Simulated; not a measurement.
**Li3In (Fm-3m): comparison of functionals at one structure, by script**

Aim: a comparison of functionals at one structure, for Li3In (Fm-3m), run from a script.

Computed with the Python package of the program. The levels of theory stand in the script.

## 1. The structure

Symmetry: Fm-3m, No. 225, cubic system. The conventional cell has a = 6.587 Å, b = 6.587 Å, c = 6.587 Å, α = 90.00°, β = 90.00°, γ = 90.00°. Li (site symmetry -43m) has 4 Li at 2.85 Å and 4 In at 2.85 Å as nearest neighbours. Around Li (site symmetry m-3m) lie 8 Li at 2.85 Å. Around In (site symmetry m-3m) lie 8 Li at 2.85 Å.

No structure file is read: the coordinates are typed or built in the script.

## 2. The script

File run_xc.py:

```python
"""One structure of Li3In under several functionals."""

import dft as az

structure = (
    az.Lattice.of((0.0, 3.29347, 3.29347), (3.29347, 0.0, 3.29347), (3.29347, 3.29347, 0.0))
    .atom("Li", (0.25, 0.25, 0.25))
    .atom("Li", (0.75, 0.75, 0.75))
    .atom("Li", (0.5, 0.5, 0.5))
    .atom("In", (0.0, 0.0, 0.0))
)

calc = (
    structure.calculation()
    .basis(470)
    .kpoints(mesh=(6, 6, 6))
    .occupations("gaussian", width=0.05)
    .stress()
)

rows = []
for value in ["lda", "r2scan", "pbesol"]:
    report = calc.functional(value).run(threads=1, pin="off").report
    rows.append((value, report["free_energy_ev"] / len(report["lattice"]["sites"]), report["n_iterations"], sum(report["stress_gpa"][i][i] for i in range(3)) / 3, report["n_kpoints"]))

print("  functional   F/atom (eV)    iterations       P (GPa)      k-points")
for row in rows:
    print(f"{str(row[0]):>12s}  {row[1]:12.5f}  {row[2]:12d}  {row[3]:12.3f}  {row[4]:12d}")
```

## 3. The input behind the calls

The engine receives this input (first run):

```yaml
crystal:
  lattice:
    - [0.0, 3.29347, 3.29347]
    - [3.29347, 0.0, 3.29347]
    - [3.29347, 3.29347, 0.0]
  atoms:
    - { symbol: Li, position: [0.25, 0.25, 0.25] }
    - { symbol: Li, position: [0.75, 0.75, 0.75] }
    - { symbol: Li, position: [0.5, 0.5, 0.5] }
    - { symbol: In, position: [0.0, 0.0, 0.0] }
basis:
  ecutwfc: 470.0
kpoints:
  mp_grid:
    grid: [6, 6, 6]
hamiltonian:
  xc: lda
scf:
  occupations:
    method: gaussian
    width: 0.05
output:
  stress: true
```

## 4. Running it

The run is started by

```bash
$ python run_xc.py
```

The program printed:

```text
DeckWarning: basis.ecutwfc = 470 eV is below the records' recommended 500 eV, and the density's cutoff is lower with it unless basis.ecutrho_ratio is high enough to keep the records' density cutoff: compare with a run at a higher cutoff
  functional   F/atom (eV)    iterations       P (GPa)      k-points
         lda   -1515.80742             6        -1.762            16
      r2scan   -1557.08260             7         0.683            16
      pbesol   -1533.85262             6        -0.139            16
```

(Warnings from the package without file and line.)

Run time: 7.4 s. Hardware: 1 thread of Arm Neoverse V1, shared host; peak memory 0.57 GiB.

## 5. What changed from run to run

The engine's inputs for the other runs:

Run 2, against run 1:

```diff
@@ -17 +17 @@
-  xc: lda
+  xc: r2scan
```

Run 3, against run 1:

```diff
@@ -17 +17 @@
-  xc: lda
+  xc: pbesol
```

## 6. The runs side by side

The 3 runs, in the order started:

| run | functional | energy (eV/atom) | pressure (GPa) | SCF cycles | CPU time (s) |
| --- | --- | --- | --- | --- | --- |
| 1 | lda | -1515.8074 | -1.76 | 6 | 1.4 |
| 2 | r2scan | -1557.0826 | 0.68 | 7 | 3.8 |
| 3 | pbesol | -1533.8526 | -0.14 | 6 | 1.4 |

Energies are free energies F = E - TS of the smeared occupations. Totals under unlike functionals or potentials can't be compared directly.

## 7. Summary of results

```
     quantity  value
runs compared      3
```

From lowest to highest: LDA (-1.8 GPa), PBEsol (-0.1 GPa) and r2SCAN (0.7 GPa). At a fixed cell a lower pressure usually means a smaller equilibrium volume, so LDA prefers the smallest cell and r2SCAN the largest. Notes:
- In some runs the cutoff lies under the one recommended for their potentials.
- For a metal this k-point mesh is coarse: on a finer one energies can move by several to tens of meV an atom and pressures by half a GPa or more, differences at one mesh by less.
- The structure comes from a database of computed cells and needn't be a stable or known phase.
- Total energies of different functionals can't be compared; pressures, moments and gaps at this one structure can.
